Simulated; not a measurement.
# Mg2NCl: a jump into a vacancy on the N sites, part 3 of 4

The task, for Mg2NCl: find the energy that an atom of N needs to jump into a neighbouring vacancy.

DFT PBE, scalar-relativistic, plane waves, PAW. Earlier steps stand in the parts before.

### Step 5. Relaxing the state after the jump

The input, input.yaml:

```yaml
crystal:
  lattice:
    - [3.3193356117, 5.7492579268, 0.0]
    - [-3.3193356117, 5.7492579268, 0.0]
    - [0.0, 3.8328386179, 6.0076557002]
  atoms:
    - { symbol: Mg, position: [0.7772117318, 0.7772117318, 0.6683648046] }
    - { symbol: Mg, position: [0.7772117318, 0.2772117318, 0.6683648046] }
    - { symbol: Mg, position: [0.2772117318, 0.7772117318, 0.6683648046] }
    - { symbol: Mg, position: [0.2772117318, 0.2772117318, 0.6683648046] }
    - { symbol: Mg, position: [0.2227882682, 0.2227882682, 0.3316351954] }
    - { symbol: Mg, position: [0.2227882682, 0.7227882682, 0.3316351954] }
    - { symbol: Mg, position: [0.7227882682, 0.2227882682, 0.3316351954] }
    - { symbol: Mg, position: [0.7227882682, 0.7227882682, 0.3316351954] }
    - { symbol: "N", position: [0.5, 0.5, 0.5] }
    - { symbol: "N", position: [0.0, 0.5, 0.5] }
    - { symbol: "N", position: [0.0, 0.0, 0.5] }
    - { symbol: Cl, position: [1.0, 1.0, 0.0] }
    - { symbol: Cl, position: [0.0, 0.5, 0.0] }
    - { symbol: Cl, position: [0.5, 0.0, 0.0] }
    - { symbol: Cl, position: [0.5, 0.5, 0.0] }
total_charge: 3
basis:
  ecutwfc: 420
kpoints:
  mp_grid: { grid: [6, 6, 4] }
hamiltonian:
  xc: pbe
scf:
  occupations: { method: gaussian, width: 0.05 }
output:
  forces: true
  stress: true
  eigenvalues: true
  write_density: true
  write_potential: true
  elf: true
  volumetric_format: npy
relax:
  adjacent_minimum: "off"
  f_tol: 0.02
  max_steps: 50
```

Run with:

```console
> dft run input.yaml --threads 4 --pin off --max-ram 9216MiB --backend cpu --events-out ev --progress --plain --runs-dir out
```

The log of the run:

```text
Warning: crystal.symmetry: narrowed to the stabiliser of the k-point mesh — unitary ops 12 → 4; excluded 8 operations that carry a point of the 6×6×4 mesh (shift [0, 0, 0]) off the mesh (the run samples exactly the mesh kpoints.mp_grid names, as under crystal.symmetry.detect: false, and its converged state has the mesh's symmetry, not the crystal's; ε∞, the Born charges and the force constants of a linear response (`dielectric:` by the response, `phonons.method: dfpt`) are averaged over those of the crystal's operations that the state keeps within a tolerance, where `mesh_tensors`, `unaveraged_element` or `gamma_mean_max_change_ev_ang2` stands beside them; a row that `dielectric.field_direction` solves alone is averaged likewise, with nothing beside; a Γ-centred mesh of equal divisions is mapped onto itself by every operation and keeps the whole group, as does a half-shifted one under kpoints.further_shifts: images)
Warning: output.stress: scf.convergence.dr2_threshold = 1e-7 eV (the SCF's general default) is looser than the 1.5e-9 eV advised for a printed stress (1e-10 eV for each atom of the cell: 15). What an SCF threshold leaves in a stress goes as its square root, and in the free energy as the threshold itself, and one threshold admits the most on a small cell: of the crystals measured, under no hybrid functional and no lock of the moments, on runs that ended without the residual-converged pass, on stresses that held no estimate of that error, the worst erred by over 100 MPa in a component at 1e-7 eV an atom and by under 5 at 1e-10. Every solve of this run answers to scf.convergence.dr2_threshold, and the tensor of one is reported: a single SCF on the reported geometry and on this run's grids (its basis.xc_grid and basis.ecutrho_ratio typed), with scf.convergence.dr2_threshold at 1.5e-9 eV or tighter, prints it and tightens no other solve. Else set scf.convergence.dr2_threshold to 1.5e-9 eV or tighter. The threshold is an SCF's pass mark: one that does not reach it within its budget of iterations ends unconverged, or closes short of it on a stop that the run arms, and scf.convergence.dr2_threshold's page says what that costs each kind of run
Warning: RAYON_NUM_THREADS=4 ignored (pool sized by the plan → 4); use --threads N
Engine: dft, x86_64-unknown-linux-gnu
Pseudopotentials: kind: paw
Pseudopotential: Mg, paw, valence charge 10, recommended cutoff 420 eV (normal), Mg.paw
Pseudopotential: N, paw, valence charge 5, recommended cutoff 420 eV (normal), N.paw
Pseudopotential: Cl, paw, valence charge 7, recommended cutoff 420 eV (normal), Cl.paw
Functional definition: PBE
  parameter kappa = 0.804
  parameter beta = 0.06672455060314922
  exchange = pbe_x(kappa = kappa, mu = beta*pi^2/3)
  correlation = pbe_c(beta = beta)
Crystal: 15 atoms, lattice volume = 229.297 Å³
Basis set: ecut = 420 eV, 4449 PW (Γ), exchange–correlation on 90×90×96 points (8 copies of the dense FFT grid, shifted against one another)
Bands: 75, of which v1, the nominal top of the filled ones, is band 60 counted from 1 (59 counted from 0)
Symmetry: 4 space group operations
k-points: 47 of 144
Non-local potential: Mg, projectors of the file, l = 0: 3, l = 1: 2, l = 2: 1
Non-local potential: N, projectors of the file, l = 0: 2, l = 1: 2, l = 2: 1
Non-local potential: Cl, projectors of the file, l = 0: 2, l = 1: 2, l = 2: 2
PAW form: soft (Blöchl's): semilocal exchange-correlation on the pseudo side does not see the compensation charge
PAW one-centre angular grid: Mg, 110 points (default); XC on 64 Gauss nodes
PAW one-centre angular grid: N, 110 points (default); XC on 64 Gauss nodes
PAW one-centre angular grid: Cl, 110 points (default); XC on 64 Gauss nodes
Initial density: superposition of atomic densities (neutral atoms scaled as one to the charged cell's electrons: chi_scale 0, normalization atom), corrected by the library's trained network
Initial wavefunctions: pseudopotential atomic-orbital guess
Functional: x = pbe(κ = 0.804, μ = 0.2195149727645171), c = pbe(β = 0.06672455060314922)
SCF iter   1: F=—  HF=-20899.828685 eV  |F-HF|=—  |Δ(HF+E_count)|=         —  Δρ=6.05e-2  dr2=8.56e0  ethr=1.77e-3  ⟨swp⟩=6.0  Hψ=14881  notcnv=0  defer=122
preconditioner: auto → Kerker (q_TF=auto, 2.449 Å⁻¹)  [metal: Δε(μ)=0.041 eV  Ē_g=10.866 eV  σ=0.050 eV  W_gap=0.43  n_scr=58 (ndim 8)  ℏωp=18.4 eV  f_vac=0.000  D(μ)=2.45/eV (n_scr^D=14)]
SCF iter   2: F=—  HF=-20897.777501 eV  |F-HF|=—  |Δ(HF+E_count)|=    2.05e0  Δρ=3.25e-2  dr2=3.66e0  ethr=1.77e-3  ⟨swp⟩=2.2  Hψ=6765  notcnv=0  defer=472
SCF iter   3: F=—  HF=-20896.639199 eV  |F-HF|=—  |Δ(HF+E_count)|=    1.14e0  Δρ=7.04e-3  dr2=2.04e-1  ethr=1.77e-3  ⟨swp⟩=3.0  Hψ=5814  notcnv=0  defer=472
SCF iter   4: F=—  HF=-20896.585600 eV  |F-HF|=—  |Δ(HF+E_count)|=   5.36e-2  Δρ=2.88e-3  dr2=3.20e-2  ethr=1.70e-4  ⟨swp⟩=3.2  Hψ=6015  notcnv=0  defer=395
SCF iter   5: F=—  HF=-20896.580791 eV  |F-HF|=—  |Δ(HF+E_count)|=   4.81e-3  Δρ=8.89e-4  dr2=4.07e-3  ethr=2.67e-5  ⟨swp⟩=2.0  Hψ=3502  notcnv=0  defer=392
SCF iter   6: F=—  HF=-20896.580548 eV  |F-HF|=—  |Δ(HF+E_count)|=   2.44e-4  Δρ=3.62e-4  dr2=6.45e-4  ethr=3.39e-6  ⟨swp⟩=2.3  Hψ=4188  notcnv=0  defer=386
SCF iter   7: F=—  HF=-20896.580500 eV  |F-HF|=—  |Δ(HF+E_count)|=   4.71e-5  Δρ=1.37e-4  dr2=9.53e-5  ethr=5.37e-7  ⟨swp⟩=2.6  Hψ=5639  notcnv=0  defer=386
SCF iter   8: F=—  HF=-20896.580487 eV  |F-HF|=—  |Δ(HF+E_count)|=   1.34e-5  Δρ=5.17e-5  dr2=1.46e-5  ethr=7.94e-8  ⟨swp⟩=2.6  Hψ=5308  notcnv=0  defer=386
SCF iter   9: F=-20896.580483 eV  HF=-20896.580485 eV  |F-HF|=2.31e-6  |Δ(HF+E_count)|=   2.14e-6  Δρ=2.27e-5  dr2=3.38e-6  ethr=8.33e-9  ⟨swp⟩=17.0  Hψ=33691  notcnv=0
SCF 1 converged in 9 iterations: F = -20896.580483 eV  dr2 = 3.38e-6
relax step   1: F+E_penalty+E_count = -20896.58048259 eV  Δ(F+E_penalty+E_count) = +0.000e0 eV  max|allowed force component| = 2.453e0 eV/Å  Δτ_max = 0.0000 Å  (9 SCF iters, dr2 threshold 1.00e-5 eV, accepted)
Initial density: handed on by an earlier stage of this run
Initial wavefunctions: those handed on with the density
SCF iter   1: F=—  HF=-20900.305326 eV  |F-HF|=—  |Δ(HF+E_count)|=         —  Δρ=4.39e-2  dr2=3.91e0  ethr=3.10e-3  ⟨swp⟩=5.0  Hψ=11216  notcnv=0  defer=105
preconditioner: auto → Resta (q_TF=auto, 2.449 Å⁻¹)  ε∞=3.7  [insulator: Δε(μ)=0.473 eV  Ē_g=11.232 eV  σ=0.050 eV  W_gap=0.59  n_scr=58 (ndim 8)  ℏωp=18.4 eV  f_vac=0.001  D(μ)=0.63/eV (n_scr^D=0)  ε∞_Penn≈3.7]
SCF iter   2: F=—  HF=-20899.358383 eV  |F-HF|=—  |Δ(HF+E_count)|=   9.47e-1  Δρ=2.20e-2  dr2=9.85e-1  ethr=3.10e-3  ⟨swp⟩=2.0  Hψ=4345  notcnv=0  defer=446
preconditioner: auto → Kerker (q_TF=auto, 2.449 Å⁻¹)  [metal: Δε(μ)=0.049 eV  Ē_g=11.136 eV  σ=0.050 eV  W_gap=0.43  n_scr=58 (ndim 8)  ℏωp=18.4 eV  f_vac=0.001  D(μ)=2.33/eV (n_scr^D=14)]
SCF iter   3: F=—  HF=-20899.114393 eV  |F-HF|=—  |Δ(HF+E_count)|=   2.44e-1  Δρ=3.71e-3  dr2=4.18e-2  ethr=8.21e-4  ⟨swp⟩=3.0  Hψ=5944  notcnv=0  defer=448
SCF iter   4: F=—  HF=-20899.111743 eV  |F-HF|=—  |Δ(HF+E_count)|=   2.65e-3  Δρ=1.09e-3  dr2=4.11e-3  ethr=3.49e-5  ⟨swp⟩=2.1  Hψ=5144  notcnv=0  defer=454
SCF iter   5: F=—  HF=-20899.110901 eV  |F-HF|=—  |Δ(HF+E_count)|=   8.42e-4  Δρ=3.35e-4  dr2=7.71e-4  ethr=3.43e-6  ⟨swp⟩=2.1  Hψ=5497  notcnv=0  defer=447
SCF iter   6: F=—  HF=-20899.110733 eV  |F-HF|=—  |Δ(HF+E_count)|=   1.68e-4  Δρ=1.61e-4  dr2=2.48e-4  ethr=6.43e-7  ⟨swp⟩=2.0  Hψ=5211  notcnv=0  defer=447
SCF iter   7: F=-20899.110620 eV  HF=-20899.110664 eV  |F-HF|=4.37e-5  |Δ(HF+E_count)|=   6.95e-5  Δρ=7.73e-5  dr2=6.57e-5  ethr=8.33e-8  ⟨swp⟩=15.4  Hψ=31987  notcnv=0
SCF 2 converged in 7 iterations: F = -20899.110620 eV  dr2 = 6.57e-5
  Residual-converged pass: ⟨swp⟩=1.0  Hψ=3714  notcnv=0  max |occ|·‖R‖ = 7.1e-9 eV (tolerance 1.0e-8 eV)  dr2=6.57e-5  dr2_onsite=7.97e-7  max |Δocc| = 4.6e-11
relax step   2: F+E_penalty+E_count = -20899.11062002 eV  Δ(F+E_penalty+E_count) = -2.530e0 eV  max|allowed force component| = 7.190e-1 eV/Å  Δτ_max = 0.1955 Å  (7 SCF iters, dr2 threshold 1.00e-4 eV, accepted)
iter 1 solved again at ethr=5.79e-4 eV; its pass at ethr=3.10e-3 eV (dr2=6.95e-1 eV) is discarded
SCF iter   1: F=—  HF=-20899.497088 eV  |F-HF|=—  |Δ(HF+E_count)|=         —  Δρ=1.84e-2  dr2=6.72e-1  ethr=5.79e-4  ⟨swp⟩=1.0  Hψ=11111  notcnv=0  defer=439
preconditioner: auto → Resta (q_TF=auto, 2.449 Å⁻¹)  ε∞=3.7  [insulator: Δε(μ)=0.307 eV  Ē_g=11.228 eV  σ=0.050 eV  W_gap=0.74  n_scr=58 (ndim 8)  ℏωp=18.4 eV  f_vac=0.015  D(μ)=0.72/eV (n_scr^D=0)  ε∞_Penn≈3.7]
SCF iter   2: F=—  HF=-20899.338213 eV  |F-HF|=—  |Δ(HF+E_count)|=   1.59e-1  Δρ=9.64e-3  dr2=1.45e-1  ethr=5.60e-4  ⟨swp⟩=2.3  Hψ=3859  notcnv=0  defer=439
preconditioner: auto → LDOS  [metal: Δε(μ)=0.061 eV  Ē_g=11.196 eV  σ=0.050 eV  W_gap=0.46  n_scr=58 (ndim 8)  ℏωp=18.4 eV  f_vac=0.018  D(μ)=2.07/eV (n_scr^D=8)  β→1.0]
SCF iter   3: F=—  HF=-20899.302699 eV  |F-HF|=—  |Δ(HF+E_count)|=   3.55e-2  Δρ=3.60e-3  dr2=2.91e-2  ethr=1.21e-4  ⟨swp⟩=2.4  Hψ=6824  notcnv=0  defer=443
SCF iter   4: F=—  HF=-20899.297392 eV  |F-HF|=—  |Δ(HF+E_count)|=   5.31e-3  Δρ=8.66e-4  dr2=2.06e-3  ethr=2.43e-5  ⟨swp⟩=2.0  Hψ=4471  notcnv=0  defer=443
SCF iter   5: F=—  HF=-20899.297355 eV  |F-HF|=—  |Δ(HF+E_count)|=   3.66e-5  Δρ=2.19e-4  dr2=1.33e-4  ethr=1.72e-6  ⟨swp⟩=2.0  Hψ=4705  notcnv=0  defer=443
SCF iter   6: F=-20899.297317 eV  HF=-20899.297320 eV  |F-HF|=2.22e-6  |Δ(HF+E_count)|=   3.53e-5  Δρ=5.42e-5  dr2=9.13e-6  ethr=2.69e-8  ⟨swp⟩=15.1  Hψ=30151  notcnv=0
SCF 3 converged in 6 iterations: F = -20899.297317 eV  dr2 = 9.13e-6
relax step   3: F+E_penalty+E_count = -20899.29731746 eV  Δ(F+E_penalty+E_count) = -1.867e-1 eV  max|allowed force component| = 1.537e-1 eV/Å  Δτ_max = 0.0771 Å  (6 SCF iters, dr2 threshold 3.23e-5 eV, accepted)
[... 9 lines left out ...]
relax step   4: F+E_penalty+E_count = -20899.30457596 eV  Δ(F+E_penalty+E_count) = -7.259e-3 eV  max|allowed force component| = 1.450e-1 eV/Å  Δτ_max = 0.0132 Å  (6 SCF iters, dr2 threshold 1.48e-6 eV, accepted)
[... 7 lines left out ...]
relax step   5: F+E_penalty+E_count = -20899.30807979 eV  Δ(F+E_penalty+E_count) = -3.504e-3 eV  max|allowed force component| = 1.569e-2 eV/Å  Δτ_max = 0.0190 Å  (5 SCF iters, dr2 threshold 1.31e-6 eV, accepted)
iter 1 solved again at ethr=8.36e-10 eV; its pass at ethr=3.10e-3 eV (dr2=1.00e-6 eV) is discarded
SCF iter   1: F=—  HF=-20899.308109 eV  |F-HF|=—  |Δ(HF+E_count)|=         —  Δρ=1.90e-5  dr2=1.00e-6  ethr=8.36e-10  ⟨swp⟩=1.0  Hψ=8554  notcnv=0
preconditioner: auto → LDOS  [metal: Δε(μ)=0.040 eV  Ē_g=11.146 eV  σ=0.050 eV  W_gap=0.42  n_scr=58 (ndim 8)  ℏωp=18.4 eV  f_vac=0.018  D(μ)=3.37/eV (n_scr^D=14)  β→1.0]
SCF iter   2: F=—  HF=-20899.308081 eV  |F-HF|=—  |Δ(HF+E_count)|=   2.81e-5  Δρ=1.81e-5  dr2=1.22e-6  ethr=8.36e-10  ⟨swp⟩=3.0  Hψ=4861  notcnv=0
SCF iter   3: F=-20899.308080 eV  HF=-20899.308080 eV  |F-HF|=2.23e-8  |Δ(HF+E_count)|=   4.18e-7  Δρ=3.44e-6  dr2=4.19e-8  ethr=8.33e-11  ⟨swp⟩=7.9  Hψ=21480  notcnv=0
SCF 6 converged in 3 iterations: F = -20899.308080 eV  dr2 = 4.19e-8
relax step   6: F+E_penalty+E_count = -20899.30808020 eV  Δ(F+E_penalty+E_count) = -4.049e-7 eV  max|allowed force component| = 1.553e-2 eV/Å  Δτ_max = 0.0000 Å  (3 SCF iters, accepted)
SCF converged after 3 iterations
Free energy (F): -20899.308080 eV
Harris-Foulkes:  -20899.308080 eV  (|F-HF|=2.23e-8)
Internal energy: -20899.303862 eV  (E = F + TS)
E sigma→0 (E₀):  -20899.305971 eV
Entropy (-TS):   -0.004218 eV (-0.281 meV/atom)
Fermi energy:    6.841548 eV
--- Per-component energies (eV) ---
  E_band       = -2653.516807
  E_kinetic    = 1617.727568
  E_local      = -14117.570822  (includes V_loc(G=0)·N_el)
  E_nonlocal   = 1006.301418
  E_hartree    = 5052.288644
  E_xc         = -822.588609
  E_vxc        = -993.206602  (∫ρ·V_xc dr)
  E_paw        = -5357.704011  (= ΣΔE_a)
  E_vpaw       = -271.351503  (= ΣTr[D̂ρ^β])
  E_aug_tail   = 0.000606  (compensation charges beyond the density's cutoff)
  E_ewald      = -8277.758655
  E_smearing   = -0.004218  (= −TS)
  E_closure    = 0.000000  (closes the sum)
  E_deformation_potential = 41.334441  (in the stress; not in F)
  Σ components = -20899.308080   (vs F -20899.308080, Δ=0.00e0)
--- Forces (eV/Å), atoms counted from 1 ---
  atom   1  Mg    -0.00019435     0.00027894     0.00320238
  atom   2  Mg     0.00000000    -0.00041459     0.01552840
  atom   3  Mg     0.00000000    -0.00023470     0.00275231
  atom   4  Mg     0.00019435     0.00027894     0.00320238
  atom   5  Mg     0.00019435    -0.00027894    -0.00320238
  atom   6  Mg     0.00000000     0.00041459    -0.01552840
  atom   7  Mg     0.00000000     0.00023470    -0.00275231
  atom   8  Mg    -0.00019435    -0.00027894    -0.00320238
  atom   9  N      0.00000000     0.00000000    -0.00000000
  atom  10  N      0.00000000     0.00000000     0.00000000
  atom  11  N      0.00000000     0.00000000    -0.00000000
  atom  12  Cl     0.00000000     0.00000000     0.00000000
  atom  13  Cl     0.00000000     0.00000000     0.00000000
  atom  14  Cl     0.00000000     0.00000000     0.00000000
  atom  15  Cl    -0.00000000     0.00000000     0.00000000
  max |Σ_I F_I| component: 1.73e-18 eV/Å
--- Stress (GPa, compression-positive) ---
        8.482402       0.000000       0.000000
        0.000000       8.468847      -0.001832
        0.000000      -0.001832       4.520756
  P = ⅓ Tr σ = 7.1573 GPa (71.573 kbar)
--- Band table (eV; the first three rows and the last of 47) ---
  k-point 0: bands = ["-67.6331", "-67.6318", "-67.6306", "-67.6302", "-67.6300", "-67.6296", "-66.6758", "-66.6758", "-34.5067", "-34.4982", "-34.4834", "-34.4831", "-34.4784", "-34.4781", "-34.3734", "-34.3661", "-34.3634", "-34.3630", "-34.3622", "-34.3619", "-34.3244", "-34.3241", "-34.3211", "-34.3208", "-34.3162", "-34.3086", "-33.4626", "-33.4624", "-33.4230", "-33.4229", "-33.4228", "-33.4228", "-9.6938", "-8.5639", "-8.0541", "-8.0541", "-5.4561", "-4.7672", "-4.7667", "0.5121", "0.8574", "0.8574", "1.4851", "1.9427", "2.5661", "2.5661", "3.9044", "3.9044", "3.9556", "4.3172", "4.7484", "4.7485", "5.0701", "5.0702", "6.0551", "6.1253", "6.1395", "6.1398", "6.4605", "6.8553", "6.8560", "9.9423", "10.4534", "10.4535", "10.9584", "11.6512", "11.6512", "11.9943", "12.5821", "12.7269", "12.7270", "12.8121", "12.8123", "13.1614", "15.4105"]
  k-point 1: bands = ["-67.6331", "-67.6318", "-67.6306", "-67.6302", "-67.6300", "-67.6296", "-66.6758", "-66.6758", "-34.5063", "-34.4986", "-34.4833", "-34.4829", "-34.4785", "-34.4782", "-34.3730", "-34.3665", "-34.3633", "-34.3629", "-34.3623", "-34.3619", "-34.3244", "-34.3241", "-34.3211", "-34.3208", "-34.3161", "-34.3087", "-33.4626", "-33.4625", "-33.4229", "-33.4229", "-33.4228", "-33.4228", "-9.6868", "-8.5599", "-8.0544", "-8.0544", "-5.5118", "-4.7750", "-4.7745", "0.7446", "0.9243", "0.9244", "1.5374", "2.0312", "2.7454", "2.7454", "3.6121", "3.9134", "3.9135", "4.3302", "4.4564", "4.4565", "5.0581", "5.0582", "5.2729", "5.8231", "5.8234", "6.4291", "6.7180", "6.8131", "6.8138", "10.6689", "10.8674", "10.8674", "10.8925", "11.6841", "12.1077", "12.1078", "12.3911", "12.8640", "12.8641", "13.3061", "13.3063", "13.7607", "14.4132"]
  k-point 2: bands = ["-67.6330", "-67.6319", "-67.6306", "-67.6302", "-67.6300", "-67.6297", "-66.6758", "-66.6758", "-34.5059", "-34.4989", "-34.4831", "-34.4828", "-34.4787", "-34.4783", "-34.3727", "-34.3668", "-34.3631", "-34.3627", "-34.3624", "-34.3620", "-34.3245", "-34.3242", "-34.3212", "-34.3209", "-34.3161", "-34.3087", "-33.4625", "-33.4625", "-33.4229", "-33.4229", "-33.4228", "-33.4228", "-9.6798", "-8.5558", "-8.0547", "-8.0546", "-5.5662", "-4.7827", "-4.7823", "0.9955", "0.9955", "1.0148", "1.5603", "2.2166", "2.9973", "2.9973", "3.2366", "3.9236", "3.9236", "4.1012", "4.1014", "4.3436", "4.6987", "5.0556", "5.0557", "5.5227", "5.5230", "6.3975", "6.7814", "6.7821", "7.2771", "9.7770", "11.1557", "11.1558", "12.0457", "12.3397", "12.4850", "12.8951", "12.8953", "13.1996", "13.1996", "13.2653", "13.7016", "13.7018", "14.4614"]
  k-point 46: bands = ["-67.6326", "-67.6323", "-67.6306", "-67.6304", "-67.6300", "-67.6295", "-66.6758", "-66.6758", "-34.5029", "-34.4999", "-34.4851", "-34.4828", "-34.4789", "-34.4779", "-34.3712", "-34.3692", "-34.3641", "-34.3637", "-34.3611", "-34.3601", "-34.3258", "-34.3249", "-34.3209", "-34.3196", "-34.3135", "-34.3113", "-33.4625", "-33.4625", "-33.4230", "-33.4229", "-33.4229", "-33.4228", "-9.6044", "-8.5254", "-8.2529", "-8.0608", "-5.2596", "-5.0433", "-4.7851", "0.7991", "1.3179", "2.0224", "2.0538", "2.1767", "2.2381", "2.7637", "3.0454", "3.2469", "3.3588", "4.2329", "4.2930", "4.6347", "4.7793", "4.9302", "5.3724", "5.4380", "5.9104", "5.9279", "6.1305", "6.7784", "8.0047", "9.6754", "11.0952", "11.1441", "11.5453", "11.8263", "12.4791", "12.5336", "12.7965", "12.9641", "13.2577", "13.7141", "13.8708", "14.4580", "14.5999"]
--- Relaxed structure (6 steps of the walk, 6 accepted, 0 SCFs on fresh bases) ---
  F+E_penalty+E_count = -20899.30808020 eV   max|allowed force component| = 1.553e-2 eV/Å
  atoms:
    - { symbol: Mg, position: [0.8057686584805959, 0.7506658119139806, 0.6928795658465333] }
    - { symbol: Mg, position: [0.7700892947711836, 0.2700892947711836, 0.6897043602437992] }
    - { symbol: Mg, position: [0.2506706247428586, 0.7506706247428585, 0.6928776701512012] }
    - { symbol: Mg, position: [0.25066581191398074, 0.305768658480596, 0.6928795658465332] }
    - { symbol: Mg, position: [0.19423134151940402, 0.24933418808601926, 0.3071204341534665] }
    - { symbol: Mg, position: [0.22991070522881638, 0.7299107052288163, 0.31029563975620067] }
    - { symbol: Mg, position: [0.7493293752571413, 0.24932937525714133, 0.30712232984879856] }
    - { symbol: Mg, position: [0.7493341880860191, 0.6942313415194039, 0.3071204341534665] }
    - { symbol: N, position: [0.5, 0.5, 0.4999999999999999] }
    - { symbol: N, position: [-5.551115123125783e-17, 0.5, 0.4999999999999999] }
    - { symbol: N, position: [0.0, 0.0, 0.4999999999999999] }
    - { symbol: Cl, position: [0.9999999999999998, 0.9999999999999998, -5.775042872130511e-20] }
    - { symbol: Cl, position: [-4.844283475468707e-17, 0.49999999999999994, -5.775042912520189e-20] }
    - { symbol: Cl, position: [0.49999999999999994, -4.844283475468707e-17, -5.775042912520189e-20] }
    - { symbol: Cl, position: [0.4999999999999999, 0.4999999999999999, -5.775042872130511e-20] }
```

Run time: 98 s. Hardware: 4 threads of AMD EPYC 7R43 (Zen 3), shared host; peak memory 1.1 GiB.

Relaxation path:

| step | E - E(step 1) (eV/cell) | largest force component (eV/Å) |
| --- | --- | --- |
| 1 | 0.0000 | 2.4530 |
| 2 | -2.5301 | 0.7190 |
| 3 | -2.7168 | 0.1537 |
| 4 | -2.7241 | 0.1450 |
| 5 | -2.7276 | 0.0157 |
| 6 | -2.7276 | 0.0155 |

Step 1 is the start.

Density in a lattice plane of the grid's cell (edges 6.64 and 7.13 Å, at 0.500 of the third edge), which holds N and Cl.

Ten even steps from '0' (-0.27 e/Å³) to '9' (3.45 e/Å³):
```
4453110113544531101135
4443110011244431100112
2222110001112221100011
1111110000011111100001
0111100000000000000000
1100001111110000001111
1111011112111100011111
3211111123432110011234
8521111125885211111258
9952111125999521111259
8852111112588521111125
3432110011234321111112
1111110001111211110111
1111100000011111100001
0000000000000000001111
1100001111110000011111
2110001122211100011222
4211001134442110011344
4531101135445311011354
0352111125303521111253
```
Columns run along the first of these edges and rows up along the second, over one cell in 22 and 20 even steps from the bottom left corner. Atoms in the plane (fractional): N at (0.50, 0.50), N at (1.00, 0.50), Cl at (0.00, 1.00), Cl at (0.50, 1.00).

ELF in the same plane.

Ten even steps from '0' (0.01) to '9' (0.87):
```
6799830389977998302899
9999851048999999510489
8999741013789997410036
3566420000135664200001
1111111121101111011221
4200012566531000124565
8620013788886310146888
9973003799998731147999
6996213799668973137996
0498522589404985225894
6699731379866997312699
9999741137899997300379
8888641013688887310026
4565421000135665210002
1122110111101121111111
3100002466531000024665
8630014799987310147999
9984015999999840158999
6998203899779983038997
1699611799626997116996
```
Columns run along the first of these edges and rows up along the second, over one cell in 22 and 20 even steps from the bottom left corner. Atoms in the plane (fractional): N at (0.50, 0.50), N at (1.00, 0.50), Cl at (0.00, 1.00), Cl at (0.50, 1.00).

Both are smooth fields of the valence electrons: close to the nuclei they are not physical.

The highest ELF values outside the cores: 0.88 in the shell around Cl, 0.8 Å from Cl; 0.85 in the shell around N, 0.7 Å from N.

(Continued in part 4 of 4.)
